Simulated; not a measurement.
# Ge: an axial (c/a) deformation path

Aim: for Ge, follow an axial (c/a) deformation at fixed volume.

Computed with an electronic-structure code (DFT PBE, scalar-relativistic, plane waves, PAW, unless a step's input says otherwise).

1 further run of the same task is left out (it didn't finish).

## 1. The system as given

Symmetry: Cmmm, No. 65, orthorhombic system. Conventional cell: a = 2.794 Å, b = 5.201 Å, c = 2.698 Å, α = 90.00°, β = 90.00°, γ = 90.00°. Ge (site symmetry mmm) has 8 Ge at 2.70 to 2.95 Å as nearest neighbours.

Coordinates:

```
Ge
1.0
     1.39715   -2.60052    0.00000
     1.39715    2.60052    0.00000
     0.00000    0.00000    2.69823
Ge
1
Cartesian
  1.3971 0.0000 0.0000
```

Source of the structure: the Materials Project (structure only).

## 2. Quick check of gap, pressure and forces

input.yaml

```yaml
crystal:
  lattice:
    - [1.397149, -2.600516, 0.0]
    - [1.397149, 2.600516, 0.0]
    - [0.0, 0.0, 2.698231]
  atoms:
    - { symbol: Ge, position: [0.5, 0.5, 0.0] }
basis:
  ecutwfc: 420
kpoints:
  mp_grid: { grid: [8, 8, 6] }
hamiltonian:
  xc: pbe
scf:
  occupations: { method: gaussian, width: 0.1 }
output:
  forces: true
  stress: true
  eigenvalues: true
```

On the command line:

```sh
> dft run input.yaml --threads 1 --pin off --max-ram 2560MiB --backend cpu --events-out ev --progress --plain --runs-dir out
```

The program printed, shortened:

```text
Warning: RAYON_NUM_THREADS=1 ignored (pool sized by the plan → 1); use --threads N
[...]
Pseudopotentials: kind: paw
Pseudopotential: Ge, paw, valence charge 14, recommended cutoff 420 eV (normal), Ge.paw
Functional definition: PBE
[...]
Crystal: 1 atoms, lattice volume = 19.607 Å³
Basis set: ecut = 420 eV, 397 PW (Γ), exchange–correlation on 40×40×40 points (8 copies of the dense FFT grid, shifted against one another)
Bands: 11, of which v1, the nominal top of the filled ones, is band 7 counted from 1 (6 counted from 0)
Symmetry: 8 space group operations
Space group: Cmmm (ITA 65), of the structure as read, at distance tolerance 2.7e-5 Å
k-points: 84 of 384
[...]
SCF iter   1: F=—  HF=-4294.772981 eV  |F-HF|=—  |Δ(HF+E_count)|=         —  Δρ=1.29e-3  dr2=3.07e-4  ethr=1.77e-3  ⟨swp⟩=5.1  Hψ=5262  notcnv=0
[...]
SCF iter   6: F=-4294.772725 eV  HF=-4294.772725 eV  |F-HF|=1.11e-7  |Δ(HF+E_count)|=   4.03e-7  Δρ=1.82e-5  dr2=4.89e-8  ethr=7.14e-10  ⟨swp⟩=5.2  Hψ=4345  notcnv=0
[...]
SCF converged after 6 iterations
Free energy (F): -4294.772725 eV
[...]
E sigma→0 (E₀):  -4294.771083 eV
Entropy (-TS):   -0.003284 eV (-3.284 meV/atom)
Fermi energy:    10.274091 eV
[...]
--- Forces (eV/Å), atoms counted from 1 ---
  atom   1  Ge     0.00000000     0.00000000     0.00000000
[...]
--- Stress (GPa, compression-positive) ---
        4.201540       0.000000       0.000000
        0.000000      -5.978931       0.000000
        0.000000       0.000000      -3.220655
  P = ⅓ Tr σ = -1.6660 GPa (-16.660 kbar)
--- Band table (eV; the first three rows and the last of 84) ---
  k-point 0: bands = ["-14.3867", "-14.3222", "-14.2716", "-14.1770", "-14.1534", "-2.4973", "17.0248", "17.4994", "19.0102", "20.4653", "22.8134"]
[...]
```

Wall time 1.4 s (1 thread of Intel Xeon at 2.70GHz, shared host); peak memory 0.3 GiB.

No relaxation comes first: the listed cell is the starting point.

## 3. The reference: the undisturbed cell on the scan's mesh

input.yaml

```yaml
crystal:
  lattice:
    - [1.397149, -2.600516, 0.0]
    - [1.397149, 2.600516, 0.0]
    - [0.0, 0.0, 2.698231]
  atoms:
    - { symbol: Ge, position: [0.5, 0.5, 0.0] }
basis:
  ecutwfc: 420
kpoints:
  mp_grid: { grid: [22, 22, 20] }
hamiltonian:
  xc: pbe
scf:
  occupations: { method: gaussian, width: 0.15 }
output:
  forces: true
  stress: true
  eigenvalues: true
  write_density: true
  write_potential: true
  elf: true
  volumetric_format: npy
```

On the command line:

```sh
> dft run input.yaml --threads 1 --pin off --max-ram 2560MiB --backend cpu --events-out ev --progress --plain --runs-dir out
```

The program printed, shortened:

```text
Warning: RAYON_NUM_THREADS=1 ignored (pool sized by the plan → 1); use --threads N
[...]
[... 3 set-up lines as earlier in the session ...]
[...]
Crystal: 1 atoms, lattice volume = 19.607 Å³
Basis set: ecut = 420 eV, 397 PW (Γ), exchange–correlation on 40×40×40 points (8 copies of the dense FFT grid, shifted against one another)
Bands: 11, of which v1, the nominal top of the filled ones, is band 7 counted from 1 (6 counted from 0)
[... 2 set-up lines as earlier in the session ...]
k-points: 1463 of 9680
[...]
SCF iter   1: F=—  HF=-4294.736356 eV  |F-HF|=—  |Δ(HF+E_count)|=         —  Δρ=8.38e-4  dr2=9.43e-5  ethr=1.77e-3  ⟨swp⟩=5.0  Hψ=89913  notcnv=0
[...]
SCF iter   6: F=-4294.736217 eV  HF=-4294.736217 eV  |F-HF|=7.66e-9  |Δ(HF+E_count)|=   4.09e-8  Δρ=4.82e-6  dr2=3.24e-9  ethr=4.89e-10  ⟨swp⟩=5.3  Hψ=84107  notcnv=0
[...]
SCF converged after 6 iterations
Free energy (F): -4294.736217 eV
[...]
E sigma→0 (E₀):  -4294.733892 eV
Entropy (-TS):   -0.004650 eV (-4.650 meV/atom)
Fermi energy:    10.366163 eV
[...]
--- Forces (eV/Å), atoms counted from 1 ---
  atom   1  Ge    -0.00000000     0.00000000     0.00000000
[...]
--- Stress (GPa, compression-positive) ---
        0.762082       0.000000       0.000000
        0.000000      -2.079008       0.000000
        0.000000       0.000000      -0.786907
  P = ⅓ Tr σ = -0.7013 GPa (-7.013 kbar)
--- Band table (eV; the first three rows and the last of 1463) ---
  k-point 0: bands = ["-14.3672", "-14.3085", "-14.2582", "-14.1555", "-14.1377", "-2.4941", "17.0312", "17.5057", "19.0112", "20.4725", "22.8109"]
[...]
```

Wall time 38 s (1 thread of Intel Xeon at 2.70GHz, shared host); peak memory 0.59 GiB.

The maps below are laid out on this run's own conventional cell (a, b, c = 2.794, 5.201, 2.698 Å).

Density in a lattice plane of the grid's cell (edges 2.79 and 5.20 Å, at 0.000 of the third edge), which holds Ge.

Values in e/Å³, 12 rows by 6 columns:
```
 0.22  0.38  1.96  9.04  1.96  0.38
 0.18  0.23  0.44  0.59  0.44  0.23
 0.22  0.22  0.22  0.22  0.22  0.22
 0.59  0.44  0.23  0.18  0.23  0.44
 9.04  1.96  0.38  0.22  0.38  1.96
51.00  7.47  0.52  0.27  0.52  7.47
 9.04  1.96  0.38  0.22  0.38  1.96
 0.59  0.44  0.23  0.18  0.23  0.44
 0.22  0.22  0.22  0.22  0.22  0.22
 0.18  0.23  0.44  0.59  0.44  0.23
 0.22  0.38  1.96  9.04  1.96  0.38
 0.27  0.52  7.47 51.00  7.47  0.52
```
Columns run along the first of these edges and rows up along the second, over one cell in 6 and 12 even steps from the bottom left corner. Atoms in the plane (fractional): Ge at (0.00, 0.50), Ge at (0.50, 0.00).

ELF in the same plane.

Ten even steps from '0' (0.04) to '9' (0.50):
```
998620102689
898753235789
788887778888
778888888887
888888888888
888887778888
778888788887
235789898753
102689998620
401689998610
102689998620
235789898753
778888788887
888887778888
888888888888
778888888887
788887778888
898753235789
998620102689
998610401689
```
Columns run along the first of these edges and rows up along the second, over one cell in 12 and 20 even steps from the bottom left corner. Atoms in the plane (fractional): Ge at (0.00, 0.50), Ge at (0.50, 0.00).

Both are smooth fields of the valence electrons: close to the nuclei they are not physical.

The highest ELF values outside the cores: 0.64 on the Ge–Ge line, 1.3 Å from Ge.

Reference values: F = -4294.7362 eV; pressure -0.70 GPa; largest force 0.000 eV/Å; gap on the mesh none (metal).

## 4. Changing settings: ecutwfc left out

input.yaml

```yaml
crystal:
  lattice:
    - [1.397149, -2.600516, 0.0]
    - [1.397149, 2.600516, 0.0]
    - [0.0, 0.0, 2.698231]
  atoms:
    - { symbol: Ge, position: [0.5, 0.5, 0.0] }
kpoints:
  mp_grid: { grid: [22, 22, 20] }
hamiltonian:
  xc: pbe
scf:
  occupations: { method: gaussian, width: 0.15 }
output:
  forces: true
  eigenvalues: true
  stress: true
```

On the command line:

```sh
> dft run input.yaml --threads 1 --pin off --max-ram 2560MiB --backend cpu --events-out ev --progress --plain --runs-dir out
```

The program printed, shortened:

```text
Warning: RAYON_NUM_THREADS=1 ignored (pool sized by the plan → 1); use --threads N
[...]
[... 3 set-up lines as earlier in the session ...]
[...]
Crystal: 1 atoms, lattice volume = 19.607 Å³
Basis set: ecut = 420 eV, 397 PW (Γ), exchange–correlation on 40×40×40 points (8 copies of the dense FFT grid, shifted against one another)
Bands: 11, of which v1, the nominal top of the filled ones, is band 7 counted from 1 (6 counted from 0)
[... 2 set-up lines as earlier in the session ...]
k-points: 1463 of 9680
[...]
SCF iter   1: F=—  HF=-4294.736356 eV  |F-HF|=—  |Δ(HF+E_count)|=         —  Δρ=8.38e-4  dr2=9.43e-5  ethr=1.77e-3  ⟨swp⟩=5.0  Hψ=89913  notcnv=0
[...]
SCF iter   6: F=-4294.736217 eV  HF=-4294.736217 eV  |F-HF|=7.66e-9  |Δ(HF+E_count)|=   4.09e-8  Δρ=4.82e-6  dr2=3.24e-9  ethr=4.89e-10  ⟨swp⟩=2.3  Hψ=60487  notcnv=0
[...]
SCF converged after 6 iterations
Free energy (F): -4294.736217 eV
[...]
E sigma→0 (E₀):  -4294.733892 eV
Entropy (-TS):   -0.004650 eV (-4.650 meV/atom)
Fermi energy:    10.366163 eV
[...]
--- Forces (eV/Å), atoms counted from 1 ---
  atom   1  Ge     0.00000000     0.00000000     0.00000000
[...]
--- Stress (GPa, compression-positive) ---
        0.762086       0.000000       0.000000
        0.000000      -2.079004       0.000000
        0.000000       0.000000      -0.786903
  P = ⅓ Tr σ = -0.7013 GPa (-7.013 kbar)
--- Band table (eV; the first three rows and the last of 1463) ---
  k-point 0: bands = ["-14.3672", "-14.3085", "-14.2582", "-14.1555", "-14.1377", "-2.4941", "17.0312", "17.5057", "19.0112", "20.4725", "22.8109"]
[...]
```

Run time: 23 s. Hardware: 1 thread of Intel Xeon at 2.70GHz, shared host; peak memory 0.6 GiB.

```tsv
run	ending	energy change	pressure (GPa)	gap (eV)	force (eV/Å)	cycles	time
step 3	converged	0	-0.7	0.00	0.00	6	38 s
variant	converged	0.0 meV/atom	-0.7	0.00	0.00	6	23 s
```

The changed keys (ecutwfc) make no visible difference here (energy 0.0 meV/atom).

## 5. Next: an axial (c/a) deformation path

At fixed volume and fractional coordinates, lengths along (0.000, 0.000, 1.000) are scaled against those across it; ρ is that ratio over its starting value.

## 6. At ρ = 0.850

input.yaml

```yaml
crystal:
  lattice:
    - [1.4749243616, -2.7452794234, 0.0]
    - [1.4749243616, 2.7452794234, 0.0]
    - [0.0, 0.0, 2.4211688516]
  atoms:
    - { symbol: Ge, position: [0.5, 0.5, 0.0] }
basis:
  ecutwfc: 420
kpoints:
  mp_grid: { grid: [22, 22, 20] }
hamiltonian:
  xc: pbe
scf:
  occupations: { method: gaussian, width: 0.15 }
output:
  forces: true
  stress: true
  eigenvalues: true
```

On the command line:

```sh
> dft run input.yaml --threads 1 --pin off --max-ram 2560MiB --backend cpu --events-out ev --progress --plain --runs-dir out
```

The program printed, shortened:

```text
Warning: RAYON_NUM_THREADS=1 ignored (pool sized by the plan → 1); use --threads N
[...]
[... 3 set-up lines as earlier in the session ...]
[...]
Crystal: 1 atoms, lattice volume = 19.607 Å³
Basis set: ecut = 420 eV, 377 PW (Γ), exchange–correlation on 48×48×36 points (8 copies of the dense FFT grid, shifted against one another)
Bands: 11, of which v1, the nominal top of the filled ones, is band 7 counted from 1 (6 counted from 0)
[... 2 set-up lines as earlier in the session ...]
k-points: 1463 of 9680
[...]
SCF iter   1: F=—  HF=-4294.545755 eV  |F-HF|=—  |Δ(HF+E_count)|=         —  Δρ=1.14e-3  dr2=2.30e-4  ethr=1.77e-3  ⟨swp⟩=5.0  Hψ=93659  notcnv=0
[...]
SCF iter   6: F=-4294.545568 eV  HF=-4294.545568 eV  |F-HF|=2.33e-9  |Δ(HF+E_count)|=   1.66e-7  Δρ=5.07e-6  dr2=2.81e-9  ethr=7.14e-10  ⟨swp⟩=5.1  Hψ=74521  notcnv=0
[...]
SCF converged after 6 iterations
Free energy (F): -4294.545568 eV
[...]
E sigma→0 (E₀):  -4294.543197 eV
Entropy (-TS):   -0.004744 eV (-4.744 meV/atom)
Fermi energy:    10.421408 eV
[...]
--- Forces (eV/Å), atoms counted from 1 ---
  atom   1  Ge     0.00000000     0.00000000    -0.00000000
[...]
--- Stress (GPa, compression-positive) ---
       -6.209092      -0.000000       0.000000
       -0.000000      -7.040869      -0.000000
        0.000000      -0.000000      23.024068
  P = ⅓ Tr σ = 3.2580 GPa (32.580 kbar)
--- Band table (eV; the first three rows and the last of 1463) ---
  k-point 0: bands = ["-14.6162", "-14.3761", "-14.3434", "-14.2030", "-14.1892", "-2.6264", "15.1630", "16.3775", "19.9471", "21.6822", "21.8159"]
[...]
```

It took 20 s on 1 thread of Intel Xeon at 2.70GHz, shared host; peak memory 0.62 GiB.

## 7. Changing settings: basis.precision f64, eigensolver.kind davidson, chi_scale 0.0, mixing.algorithm broyden, mixing.beta 0.9

Changes to input.yaml since step 6:

```diff
@@ -9,2 +9,3 @@
   ecutwfc: 420
+  precision: f64
 kpoints:
@@ -15,5 +16,8 @@
   occupations: { method: gaussian, width: 0.15 }
+  eigensolver: { kind: davidson }
+  initial_density: { chi_scale: 0.0 }
+  mixing: { algorithm: broyden, beta: 0.9 }
 output:
   forces: true
+  eigenvalues: true
   stress: true
-  eigenvalues: true
```

On the command line:

```sh
> dft run input.yaml --threads 1 --pin off --max-ram 2560MiB --backend cpu --events-out ev --progress --plain --runs-dir out
```

The program printed, shortened:

```text
Warning: RAYON_NUM_THREADS=1 ignored (pool sized by the plan → 1); use --threads N
[...]
[... 3 set-up lines as earlier in the session ...]
[...]
Crystal: 1 atoms, lattice volume = 19.607 Å³
Basis set: ecut = 420 eV, 377 PW (Γ), exchange–correlation on 48×48×36 points (8 copies of the dense FFT grid, shifted against one another)
Bands: 11, of which v1, the nominal top of the filled ones, is band 7 counted from 1 (6 counted from 0)
[... 2 set-up lines as earlier in the session ...]
k-points: 1463 of 9680
[...]
SCF iter   1: F=—  HF=-4294.554634 eV  |F-HF|=—  |Δ(HF+E_count)|=         —  Δρ=2.21e-2  dr2=6.71e-2  ethr=4.70e-4  ⟨swp⟩=4.2  Hψ=89539  notcnv=0
[...]
SCF converged after 7 iterations
Stability not checked: this state was not tested for a lower state beside it, because the mixer in use, unlike msr1, does not test its closes by its own steps (another_mixer; see scf.mixing.algorithm and scf.lower_state_search)
Free energy (F): -4294.545568 eV
[...]
E sigma→0 (E₀):  -4294.543197 eV
Entropy (-TS):   -0.004744 eV (-4.744 meV/atom)
Fermi energy:    10.421396 eV
[...]
--- Forces (eV/Å), atoms counted from 1 ---
  atom   1  Ge     0.00000000     0.00000000    -0.00000000
[...]
--- Stress (GPa, compression-positive) ---
       -6.209071      -0.000000       0.000000
       -0.000000      -7.040774      -0.000000
        0.000000      -0.000000      23.023786
  P = ⅓ Tr σ = 3.2580 GPa (32.580 kbar)
--- Band table (eV; the first three rows and the last of 1463) ---
  k-point 0: bands = ["-14.6163", "-14.3763", "-14.3435", "-14.2031", "-14.1893", "-2.6264", "15.1630", "16.3775", "19.9471", "21.6822", "21.8159"]
[...]
```

It took 41 s on 1 thread of Intel Xeon at 2.70GHz, shared host; peak memory 0.49 GiB.

```tsv
run	ending	energy change	pressure (GPa)	gap (eV)	force (eV/Å)	cycles	time
step 6	converged	0	3.3	0.00	0.00	6	20 s
variant	converged	0.0 meV/atom	3.3	0.00	0.00	7	41 s
```

The changed arithmetic precision, solver, start and mixing doesn't alter the result here (within 0.5 meV/atom). Cost: 7 SCF cycles against 6, 41 s against 20 s.

## 8. Point ρ = 1.200

Changes to input.yaml since step 6:

```diff
@@ -2,5 +2,5 @@
   lattice:
-    - [1.4749243616, -2.7452794234, 0.0]
-    - [1.4749243616, 2.7452794234, 0.0]
-    - [0.0, 0.0, 2.4211688516]
+    - [1.3147675467, -2.4471792497, 0.0]
+    - [1.3147675467, 2.4471792497, 0.0]
+    - [0.0, 0.0, 3.0469591023]
   atoms:
```

On the command line:

```sh
> dft run input.yaml --threads 1 --pin off --max-ram 2560MiB --backend cpu --events-out ev --progress --plain --runs-dir out
```

The program printed, shortened:

```text
Warning: RAYON_NUM_THREADS=1 ignored (pool sized by the plan → 1); use --threads N
[...]
[... 3 set-up lines as earlier in the session ...]
[...]
Crystal: 1 atoms, lattice volume = 19.607 Å³
Basis set: ecut = 420 eV, 387 PW (Γ), exchange–correlation on 40×40×48 points (8 copies of the dense FFT grid, shifted against one another)
Bands: 11, of which v1, the nominal top of the filled ones, is band 7 counted from 1 (6 counted from 0)
[... 2 set-up lines as earlier in the session ...]
k-points: 1463 of 9680
[...]
SCF iter   1: F=—  HF=-4294.559067 eV  |F-HF|=—  |Δ(HF+E_count)|=         —  Δρ=9.48e-4  dr2=1.58e-4  ethr=1.77e-3  ⟨swp⟩=5.0  Hψ=87326  notcnv=0
[...]
SCF iter   6: F=-4294.558954 eV  HF=-4294.558954 eV  |F-HF|=1.75e-9  |Δ(HF+E_count)|=   4.17e-8  Δρ=2.75e-6  dr2=1.21e-9  ethr=2.19e-10  ⟨swp⟩=2.2  Hψ=53150  notcnv=0
[...]
SCF converged after 6 iterations
Free energy (F): -4294.558954 eV
[...]
E sigma→0 (E₀):  -4294.556210 eV
Entropy (-TS):   -0.005489 eV (-5.489 meV/atom)
Fermi energy:    10.416584 eV
[...]
--- Forces (eV/Å), atoms counted from 1 ---
  atom   1  Ge     0.00000000     0.00000000     0.00000000
[...]
--- Stress (GPa, compression-positive) ---
       12.646275       0.000000       0.000000
        0.000000       9.466755       0.000000
        0.000000       0.000000     -10.224442
  P = ⅓ Tr σ = 3.9629 GPa (39.629 kbar)
--- Band table (eV; the first three rows and the last of 1463) ---
  k-point 0: bands = ["-14.4116", "-14.3781", "-14.3099", "-14.2171", "-14.1952", "-2.7367", "12.9324", "17.0694", "20.1569", "22.0456", "24.9182"]
[...]
```

Wall time 25 s (1 thread of Intel Xeon at 2.70GHz, shared host); peak memory 0.6 GiB.

## 9. Point ρ = 0.920

input.yaml

```yaml
crystal:
  lattice:
    - [1.43652586, -2.6738082218, 0.0]
    - [1.43652586, 2.6738082218, 0.0]
    - [0.0, 0.0, 2.5523350187]
  atoms:
    - { symbol: Ge, position: [0.5, 0.5, 0.0] }
basis:
  ecutwfc: 420
kpoints:
  mp_grid: { grid: [22, 22, 20] }
hamiltonian:
  xc: pbe
scf:
  occupations: { method: gaussian, width: 0.15 }
output:
  forces: true
  stress: true
  eigenvalues: true
  write_density: true
  write_potential: true
  elf: true
  volumetric_format: npy
```

On the command line:

```sh
> dft run input.yaml --threads 1 --pin off --max-ram 2560MiB --backend cpu --events-out ev --progress --plain --runs-dir out
```

The program printed, shortened:

```text
Warning: RAYON_NUM_THREADS=1 ignored (pool sized by the plan → 1); use --threads N
[...]
[... 3 set-up lines as earlier in the session ...]
[...]
Crystal: 1 atoms, lattice volume = 19.607 Å³
Basis set: ecut = 420 eV, 385 PW (Γ), exchange–correlation on 48×48×36 points (8 copies of the dense FFT grid, shifted against one another)
Bands: 11, of which v1, the nominal top of the filled ones, is band 7 counted from 1 (6 counted from 0)
[... 2 set-up lines as earlier in the session ...]
k-points: 1463 of 9680
[...]
SCF iter   1: F=—  HF=-4294.689674 eV  |F-HF|=—  |Δ(HF+E_count)|=         —  Δρ=8.13e-4  dr2=9.04e-5  ethr=1.77e-3  ⟨swp⟩=5.0  Hψ=91806  notcnv=0
[...]
SCF iter   6: F=-4294.689563 eV  HF=-4294.689563 eV  |F-HF|=1.28e-10  |Δ(HF+E_count)|=   1.22e-7  Δρ=1.06e-6  dr2=1.26e-10  ethr=7.14e-10  ⟨swp⟩=8.1  Hψ=100889  notcnv=0
[...]
SCF converged after 6 iterations
Free energy (F): -4294.689563 eV
[...]
E sigma→0 (E₀):  -4294.686992 eV
Entropy (-TS):   -0.005142 eV (-5.142 meV/atom)
Fermi energy:    10.390279 eV
[...]
--- Forces (eV/Å), atoms counted from 1 ---
  atom   1  Ge    -0.00000000     0.00000000     0.00000000
[...]
--- Stress (GPa, compression-positive) ---
       -3.757467       0.000000       0.000000
        0.000000      -5.481243       0.000000
        0.000000       0.000000      10.280306
  P = ⅓ Tr σ = 0.3472 GPa (3.472 kbar)
--- Band table (eV; the first three rows and the last of 1463) ---
  k-point 0: bands = ["-14.4485", "-14.3189", "-14.2784", "-14.1613", "-14.1452", "-2.5219", "16.3030", "17.6550", "19.2861", "20.8016", "22.4597"]
[...]
```

Run time: 40 s. Hardware: 1 thread of Intel Xeon at 2.70GHz, shared host; peak memory 0.59 GiB.

Axes a, b and c in the maps are those of this run's conventional cell (a, b, c = 2.873, 5.348, 2.552 Å).

Density in a lattice plane of the grid's cell (edges 2.87 and 5.35 Å, at 0.000 of the third edge), which holds Ge.

Ten even steps from ' ' (0.15 e/Å³) to '@' (56.53 e/Å³):
```
          ::==::        
                        
                        
                        
                        
                        
                        
                        
==::                  ::
@@++..              ..++
==::                  ::
                        
                        
                        
                        
                        
                        
                        
          ::==::        
        ..++@@++..      
```
Columns run along the first of these edges and rows up along the second, over one cell in 12 and 20 even steps from the bottom left corner. Atoms in the plane (fractional): Ge at (0.00, 0.50), Ge at (0.50, 0.00).

ELF in the same plane.

Values, 12 rows by 6 columns:
```
0.43 0.44 0.28 0.10 0.28 0.44
0.35 0.43 0.41 0.39 0.41 0.43
0.42 0.40 0.40 0.42 0.40 0.40
0.39 0.41 0.43 0.35 0.43 0.41
0.10 0.28 0.44 0.43 0.44 0.28
0.28 0.12 0.42 0.48 0.42 0.12
0.10 0.28 0.44 0.43 0.44 0.28
0.39 0.41 0.43 0.35 0.43 0.41
0.42 0.40 0.40 0.42 0.40 0.40
0.35 0.43 0.41 0.39 0.41 0.43
0.43 0.44 0.28 0.10 0.28 0.44
0.48 0.42 0.12 0.28 0.12 0.42
```
Columns run along the first of these edges and rows up along the second, over one cell in 6 and 12 even steps from the bottom left corner. Atoms in the plane (fractional): Ge at (0.00, 0.50), Ge at (0.50, 0.00).

Both are smooth fields of the valence electrons: close to the nuclei they are not physical.

The highest ELF values outside the cores: 0.64 on the Ge–Ge line, 1.3 Å from Ge.

(Continued in part 2 of 2.)
